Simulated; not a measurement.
# Fe: how the settings move a single-point run

Aim: see which settings change the result for Fe, by how much, and at what cost.

The COD entry's cell or inner coordinates are ideal or old and differ from later refinements, so a difference from it is no clean test against experiment.

Computed with an electronic-structure code (reference: DFT, r2SCAN, all-electron LAPW, scalar-relativistic, unless a step's input says otherwise).

### Step 1. The structure to begin with

It takes space group Im-3m (No. 229, cubic). The conventional cell has a = 2.886 Å, b = 2.886 Å, c = 2.886 Å, α = 90.00°, β = 90.00°, γ = 90.00°. Around Fe (site symmetry m-3m) lie 8 Fe at 2.50 Å.

Structure file:

```cif
data_structure
_symmetry_space_group_name_H-M 'P 1'
_symmetry_Int_Tables_number 1
_cell_length_a 2.8860
_cell_length_b 2.8860
_cell_length_c 2.8860
_cell_angle_alpha 90.000
_cell_angle_beta 90.000
_cell_angle_gamma 90.000
_cell_volume 24.04
loop_
_atom_site_label
_atom_site_type_symbol
_atom_site_fract_x
_atom_site_fract_y
_atom_site_fract_z
_atom_site_occupancy
Fe1 Fe 0.00000 0.00000 0.00000 1
Fe2 Fe 0.50000 0.50000 0.50000 1
```

### Step 2. Reference

input.yaml reads:

```yaml
crystal:
  lattice:
    - [2.886, 0.0, 0.0]
    - [0.0, 2.886, 0.0]
    - [0.0, 0.0, 2.886]
  atoms:
    - { symbol: Fe, position: [0.0, 0.0, 0.0], spin: 3.0 }
    - { symbol: Fe, position: [0.5, 0.5, 0.5], spin: 3.0 }
magnetization:
  spin_polarized: true
kpoints:
  mp_grid: { grid: [9, 9, 9] }
scf:
  occupations: { method: fermi_dirac, width: 0.05 }
  lower_state_search: "off"
hamiltonian:
  xc: r2scan
  pseudopotentials: { kind: all_electron, lapw: { basis_error: 0.0005 } }
output:
  forces: true
  stress: true
  eigenvalues: true
  populations: true
```

The run is started by

```bash
$ dft run input.yaml --threads 1 --pin off --max-ram 3072MiB --backend cpu --events-out ev --progress --plain --runs-dir out
```

From the output:

```text
[...]
Basis set: ecut = 326.02993266960686 eV, 341 PW (Γ), exchange–correlation at level 3
[...]
Magnetic group: BNS 229.140 (UNI 1642), of the structure as read, at distance tolerance 2.9e-5 Å
k-points: 35 of 729
[...]
SCF iter   1: F=-69280.596007 eV  HF=-69280.221316 eV  |F-HF|=3.75e-1  |Δ(HF+E_count)|=         —  Δρ=1.72e-2 (↑1.30e-2 ↓1.72e-2)  dr2=2.53e-2  dr2_τ=2.05e-1  dr2_m=3.97e-2  M=5.390 μB ∫|m|=5.526 μB  β_m=0.30  ethr=7.74e-5  ⟨swp⟩=3.1  Hψ=12046  notcnv=0
preconditioner: auto → none  [metal: Δε(μ)=0.022 eV  Ē_g=9.141 eV  σ=0.050 eV  W_gap=0.11  n_scr=6 (ndim 8)  ℏωp=30.3 eV  f_vac=0.000  D(μ)=2.12/eV (n_scr^D=26)  sad-step TF]
SCF iter   2: F=-69280.876684 eV  HF=-69280.514776 eV  |F-HF|=3.62e-1  |Δ(HF+E_count)|=   2.93e-1  Δρ=1.20e-2 (↑9.72e-3 ↓1.20e-2)  dr2=3.83e-3  dr2_τ=1.61e-1  dr2_m=2.44e-2  M=5.359 μB ∫|m|=5.580 μB  β_m=0.30  ethr=7.74e-5  ⟨swp⟩=3.0  Hψ=5071  notcnv=0  κ⁻¹=1.
[...]
SCF iter  12: F=-69281.035822 eV  HF=-69281.035822 eV  |F-HF|=3.09e-7  |Δ(HF+E_count)|=   5.86e-6  Δρ=2.00e-5 (↑1.85e-5 ↓2.00e-5)  dr2=1.83e-7  dr2_τ=1.94e-7  dr2_m=3.42e-10  M=5.295 μB ∫|m|=5.981 μB  β_m=1.20  ethr=2.57e-9  ⟨swp⟩=2.5  Hψ=4452  notcnv=0  κ⁻¹=3
SCF iter  13: F=-69281.035823 eV  HF=-69281.035823 eV  |F-HF|=3.62e-8  |Δ(HF+E_count)|=   4.19e-7  Δρ=7.56e-6 (↑7.56e-6 ↓6.11e-6)  dr2=2.27e-8  dr2_τ=2.22e-9  dr2_m=7.26e-10  M=5.295 μB ∫|m|=5.981 μB  ethr=5.71e-10  ⟨swp⟩=2.5  Hψ=4406  notcnv=0
[...]
SCF converged after 13 iterations
Magnetization: 5.2951 μB (18.6475 up, 13.3525 down)
[...]
Free energy (F): -69281.035823 eV
[...]
E sigma→0 (E₀):  -69281.030417 eV
[...]
Fermi energy:    17.436216 eV
[...]
  P = ⅓ Tr σ = -4.3167 GPa (-43.167 kbar)
[...]
```

Run time: 44 s. Hardware: 1 thread of Arm Neoverse V1, shared host; peak memory 0.48 GiB.

### Step 3. Changing settings: mixing.algorithm msr1, mixing.beta 0.2, mixing.ndim 16

input.yaml: that of step 2 with these lines changed.

```diff
@@ -15,2 +15,3 @@
   lower_state_search: "off"
+  mixing: { algorithm: msr1, beta: 0.2, ndim: 16 }
 hamiltonian:
```

The run is started by

```bash
$ dft run input.yaml --threads 1 --pin off --max-ram 3072MiB --backend cpu --events-out ev --progress --plain --runs-dir out
```

Log, cut to the lines that bear on the results:

```text
Fe: projections on atomic orbitals take those of the free atom 1s2 2s2 2p6 3s2 3p6 3d6 4s2, of charge +0.00 (hamiltonian.pseudopotentials.projection_atoms)
LAPW: plane waves up to 9.251 Å⁻¹, error target 5.0e-4 eV per atom; small_component_spin mean_spin; Fe in spheres of 1.250 Å, 16 of its electrons in bands, Dirac shells []
[...]
Pseudopotentials: kind: all_electron
Pseudopotential: Fe, LAPW, valence charge 16, Koelling and Harmon's equation, gaussian nucleus
Functional definition: r2SCAN
[...]
Crystal: 2 atoms, lattice volume = 24.037 Å³
Basis set: ecut = 326.02993266960686 eV, 341 PW (Γ), exchange–correlation at level 3
Bands: 23, of which v1, the nominal top of the filled ones, is band 16 counted from 1 (15 counted from 0)
Symmetry: 96 space group operations
Space group: Im-3m (ITA 229), of the structure as read, at distance tolerance 2.9e-5 Å
Magnetic group: BNS 229.140 (UNI 1642), of the structure as read, at distance tolerance 2.9e-5 Å
k-points: 35 of 729
[...]
Starting moments: Σ|m| = 6 μB on 2 of 2 sites
[...]
SCF iter   1: F=-69280.596007 eV  HF=-69280.221316 eV  |F-HF|=3.75e-1  |Δ(HF+E_count)|=         —  Δρ=1.72e-2 (↑1.30e-2 ↓1.72e-2)  dr2=2.53e-2  dr2_τ=2.05e-1  dr2_m=3.97e-2  M=5.390 μB ∫|m|=5.526 μB  β_m=0.20  ethr=7.74e-5  ⟨swp⟩=3.1  Hψ=12046  notcnv=0
[...]
the basis was enlarged: its passes take 8.1 MiB over the memory plan, 2 of 2 planned eigensolver slots
spin-set hold released at iteration 8 (site moments contracting): the magnetisation degrees of freedom join the quasi-Newton model from the next iteration; the mixer history was flushed
[...]
SCF iter  13: F=-69281.035823 eV  HF=-69281.035823 eV  |F-HF|=8.45e-9  |Δ(HF+E_count)|=   1.93e-7  Δρ=1.78e-6 (↑1.78e-6 ↓1.74e-6)  dr2=4.24e-10  dr2_τ=3.89e-12  dr2_m=4.10e-10  M=5.295 μB ∫|m|=5.981 μB  ethr=1.36e-11  ⟨swp⟩=3.3  Hψ=5413  notcnv=0
[...]
SCF converged after 13 iterations
Magnetization: 5.2951 μB (18.6475 up, 13.3525 down)
Absolute magnetization: 5.9807 μB (∫|ρ↑−ρ↓|)
Spin contamination: 0.2525 ħ² per cell (⟨S²⟩ above its minimum at these occupations)
Per-site moments (μB) at R_I (Å): [(2.7888270264626644, 1.2496746390393323), (2.7888270264626644, 1.2496746390393323)]
Free energy (F): -69281.035823 eV
[...]
E sigma→0 (E₀):  -69281.030416 eV
Entropy (-TS):   -0.010812 eV (-5.406 meV/atom)
Fermi energy:    17.436187 eV
[...]
--- Forces (eV/Å), atoms counted from 1 ---
  atom   1  Fe    -0.00000000     0.00000000     0.00000000
  atom   2  Fe    -0.00000000    -0.00000000     0.00000000
[...]
--- Stress (GPa, compression-positive) ---
       -4.315615       0.000000       0.000000
        0.000000      -4.315615       0.000000
        0.000000       0.000000      -4.315615
  P = ⅓ Tr σ = -4.3156 GPa (-43.156 kbar)
--- Band table (eV; the first three rows and the last of 70) ---
[... band rows left out ...]
[...]
--- Löwdin populations: 2 sites ---
  site symbol       q [e]    m [muB]
     0     Fe     25.7301     2.8096
     1     Fe     25.7301     2.8096
  spilling = 0.010382 (of n_electrons = 52.000000)
```

Run time: 43 s. Hardware: 1 thread of Arm Neoverse V1, shared host; peak memory 0.51 GiB.

Energy and cycle count are those of the reference, so the change (mixing) left the result and the number of cycles as they were.

### Step 4. Side by side

```
                                                      run     ending  energy change  pressure (GPa)  abs. moment (μB)  force (eV/Å)  cycles  time
                                                reference  converged              0            -4.3              5.98          0.00      13  44 s
1: mixing.algorithm msr1, mixing.beta 0.2, mixing.ndim 16  converged   0.0 meV/atom            -4.3              5.98          0.00      13  43 s
```

Residual by cycle in the longest SCF loop of each run; runs are numbered as in the table. The quantity is the density residual dr2, in eV.

```
cycle  reference    run 1
    1     0.0253   0.0253
    2    0.00383   0.0088
    3    0.00329   0.0036
    4     2.5e-4   1.3e-4
    5     1.7e-5   1.2e-5
    6     3.2e-5   4.8e-5
    8     2.4e-5   4.7e-5
    9     2.1e-5   4.6e-5
   10     1.1e-5   1.1e-5
   11     8.2e-7   2.4e-6
   12     1.8e-7   4.3e-9
   13     2.3e-8  4.2e-10
```

Energy and cycle count are those of the reference, so the change (mixing) left the result and the number of cycles as they were.
